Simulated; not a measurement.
# CHBr2Cl: trial inputs and their diagnosis

Aim: try 3 inputs for CHBr2Cl as typed, read how each ends, and find what has to change.

Computed with an electronic-structure code, Gaussian basis. Level: the settings change from run to run.

## Step 1: The molecule

The geometry comes from an earlier relaxation with PBE0-D4 in a triple-zeta def2 set; it is a stationary point.

SMILES `ClC(Br)Br`, 5 atoms, charge 0, spin multiplicity 1.

Atoms are counted from 1 here; the program's logs count them from 0.

Bond lengths: Cl1–C2 1.749 Å, C2–Br3 1.928 Å, C2–Br4 1.928 Å, C2–H5 1.083 Å. Angles: Cl1–C2–Br3 111.6°, Cl1–C2–Br4 111.6°, Cl1–C2–H5 108.5°, Br3–C2–Br4 111.4°, Br3–C2–H5 106.7°, Br4–C2–H5 106.7°.

As a file:

```tsv
atom	x (Å)	y (Å)	z (Å)
Cl1	-0.6539	0.3565	1.5746
C2	0.0665	0.0943	0.0027
Br3	1.2195	-1.4508	-0.0014
Br4	-1.2709	-0.0217	-1.3811
H5	0.6888	0.9482	-0.2361
```

## Step 2: Try 1

in.yaml

```yaml
crystal:
  periodic: [false, false, false]
  atoms:
    - {symbol: Cl, position_ang: [-0.642452, 0.406318, 1.431621]}
    - {symbol: C, position_ang: [0.057514, -0.004731, -0.236744]}
    - {symbol: Br, position_ang: [1.109131, -1.444034, 0.048076]}
    - {symbol: Br, position_ang: [-1.309702, -0.114736, -1.231848]}
    - {symbol: H, position_ang: [0.772614, 0.817183, -0.337619]}
basis:
  gaussian: {orbitals: aug-cc-pVDZ, fitting: {mean_field: def2-universal-jkfit}}
hamiltonian: {xc: {name: rPW86-PBE}}
relax: {f_tol: 0.001, max_steps: 1}
output: {forces: true}
```

On the command line:

```
> dft run in.yaml --threads 4 --pin off --events-out ev --progress --plain --max-ram 10444MiB
```

Output:

```text
Functional definition: rPW86-PBE
  name "rPW86-PBE"
  cite "Murray, Lee & Langreth, J. Chem. Theory Comput. 5, 2754 (2009) doi:10.1021/ct900365q"
  cite "Perdew, Burke & Ernzerhof, Phys. Rev. Lett. 77, 3865 (1996) doi:10.1103/PhysRevLett.77.3865"
  parent pbe
  exchange = rpw86_x
  correlation = pbe_c
753 factors; integrals over basis functions are off by at most 2.3e-1 eV
mean field evaluation 1: about -153719.2324 eV, gradient 4.5e1 eV
mean field evaluation 2: about -153703.5069 eV, gradient 8.7e1 eV
mean field evaluation 4: about -153723.9067 eV, gradient 4.2e0 eV
mean field evaluation 8: about -153723.9608 eV, gradient 1.9e-1 eV
mean field evaluation 16: about -153723.9609 eV, gradient 3.3e-5 eV
mean field -153723.96085615 eV, -5649.2513636206 hartree, gradient 3.3e-5 eV, S^2 0.000000; 0 other end points of the search recorded, 0 dependent functions left out
the calculation of the forces begins
reference -153723.96098695 eV, -5649.2513684271 hartree; 47, 47 occupied and 84, 84 virtual orbitals, 753 factors
relax step   1: F+E_penalty+E_count = -153723.96085615 eV  Δ(F+E_penalty+E_count) = +0.000e0 eV  max|allowed force component| = 5.436e0 eV/Å  Δτ_max = 0.0000 Å  (26 SCF iters, accepted)
Error: geometry relaxation did not converge after 1 steps: max|allowed force component| = 5.44e0 eV/Å (threshold 1.0e-3). Raise `relax.max_steps` over both its present limit and 1, loosen `relax.f_tol`, or start from a geometry closer to equilibrium. Where this run's directory can be resumed (`checkpoint.write`), a resume goes on for up to `relax.max_steps` more
```

Run time: 4.1 s. Hardware: 4 threads of Arm Neoverse V1, shared host; peak memory 0.38 GiB.

Diagnosis: It stopped unconverged. The relaxation is allowed too few steps for its threshold. The start was also shaken off the relaxed geometry, so there is far to go. Fix: raise relax.max_steps.

## Step 3: Try 2

in.yaml

```yaml
crystal:
  periodic: [false, false, false]
  atoms:
    - {symbol: Cl, position_ang: [-1.438677, 0.784286, 3.464178]}
    - {symbol: C, position_ang: [0.146236, 0.207436, 0.005908]}
    - {symbol: Br, position_ang: [2.682819, -3.191869, -0.003089]}
    - {symbol: Br, position_ang: [-2.795943, -0.047813, -3.038439]}
    - {symbol: H, position_ang: [1.515343, 2.086041, -0.519415]}
basis:
  gaussian: {orbitals: def2-SVPD, fitting: {mean_field: def2-universal-jkfit}, nuclear_model: gaussian}
total_charge: 1
magnetization: {spin_polarized: true, initial_magnetization: 1}
hamiltonian: {xc: {name: B3LYP}}
accuracy: high
```

The command is unchanged.

Output:

```text
Functional definition: B3LYP
  name "B3LYP"
  cite "Stephens, Devlin, Chabalowski & Frisch, J. Phys. Chem. 98, 11623 (1994) doi:10.1021/j100096a001"
  cite "Becke, Phys. Rev. A 38, 3098 (1988) doi:10.1103/PhysRevA.38.3098"
  cite "Lee, Yang & Parr, Phys. Rev. B 37, 785 (1988) doi:10.1103/PhysRevB.37.785"
  cite "Vosko, Wilk & Nusair, Can. J. Phys. 58, 1200 (1980) doi:10.1139/p80-159"
  parameter a0 = 0.2
  parameter ax = 0.72
  parameter ac = 0.81
  exchange = (1 - a0 - ax)*slater_x + ax*b88_x + a0*exact_x
  correlation = (1 - ac)*vwn_rpa_c + ac*lyp_c
753 factors; integrals over basis functions are off by at most 5.9e-1 eV
mean field evaluation 1: about -153590.7987 eV, gradient 3.5e1 eV
mean field evaluation 2: about -153071.3404 eV, gradient 1.7e2 eV
mean field evaluation 4: about -153345.8804 eV, gradient 1.2e2 eV
mean field evaluation 8: about -153622.3529 eV, gradient 6.3e0 eV
mean field evaluation 16: about -153625.3012 eV, gradient 5.4e-2 eV
mean field evaluation 32: about -153625.3075 eV, gradient 3.0e-2 eV
mean field evaluation 64: about -153599.7458 eV, gradient 3.2e1 eV
mean field evaluation 96: about -153625.3054 eV, gradient 4.1e-4 eV
Error: SIGTERM received: run cancelled behind 101 evaluations of the mean field
```

It took 91 s on 4 threads of Arm Neoverse V1, shared host.

**Diagnosis.** Time ran out. The geometry is stretched to more than twice its size. The shortest distance is 2.38 Å (C2–H5), against 1.08 Å in the relaxed molecule. It also asks for charge 1 and multiplicity 2, another species or state than the molecule above. Cure: use the relaxed coordinates, and set charge and spin to those of the species named.

## Step 4: Try 3

in.yaml

```yaml
crystal:
  periodic: [false, false, false]
  atoms:
    - {symbol: Cl, position_ang: [-0.653944, 0.356493, 1.574626]}
    - {symbol: C, position_ang: [0.066471, 0.094289, 0.002685]}
    - {symbol: Br, position_ang: [1.219463, -1.450850, -0.001404]}
    - {symbol: Br, position_ang: [-1.270883, -0.021733, -1.381109]}
    - {symbol: H, position_ang: [0.688792, 0.948200, -0.236098]}
basis:
  gaussian: {orbitals: def2-SVPD, final_grid: {core_spheres: 1, valence_spheres: 1, degree: 3}}
hamiltonian: {xc: {name: PBE}}
scf: {lower_state_search: light}
```

Same command.

Output:

```text
Functional definition: PBE
  name "PBE"
  cite "Perdew, Burke & Ernzerhof, Phys. Rev. Lett. 77, 3865 (1996) doi:10.1103/PhysRevLett.77.3865"
  parent pbe
  parameter kappa = 0.804
  parameter beta = 0.06672455060314922
  exchange = pbe_x(kappa = kappa, mu = beta*pi^2/3)
  correlation = pbe_c(beta = beta)
1387 factors; their error is unknown
mean field evaluation 1: about -153617.9188 eV, gradient 2.8e1 eV
mean field evaluation 2: about -153612.1279 eV, gradient 5.3e1 eV
mean field evaluation 4: about -153619.6173 eV, gradient 1.1e0 eV
mean field evaluation 8: about -153599.0828 eV, gradient 3.5e2 eV
mean field evaluation 16: about -153684.2274 eV, gradient 1.8e1 eV
mean field evaluation 32: about -153724.4185 eV, gradient 7.5e-1 eV
mean field evaluation 64: about -153726.2701 eV, gradient 2.9e0 eV
mean field -153726.46688156 eV, -5649.3434583557 hartree, gradient 2.2e-5 eV, S^2 0.000000; 3 other end points of the search recorded, 0 dependent functions left out
reference -153726.46694540 eV, -5649.3434607018 hartree; 47, 47 occupied and 90, 90 virtual orbitals, 1387 factors
Total energy: -153726.46694540 eV, -5649.3434607018 hartree
```

Wall time 4.7 s (4 threads of Arm Neoverse V1, shared host); peak memory 0.38 GiB.

What is wrong: It ended without an error, which proves nothing about the input. The integration grid is far too coarse. Its energy carries the error of the grid. Fix: drop final_grid and take the default grid.

## Step 5: How the tries ended

```tsv
try	level	ended	cause	time
1	rPW86-PBE/aug-cc-pVDZ	not converged	the relaxation is allowed too few steps for its threshold	4.1 s
2	B3LYP/def2-SVPD	timeout	the geometry is stretched to more than twice its size	91 s
3	PBE/def2-SVPD	converged	the integration grid is far too coarse	4.7 s
```

In words: 1 not converged, 1 timeout, 1 converged. The dangerous case is the input that converges on a wrong geometry, charge, spin, basis or grid: often only a look at the input shows it.
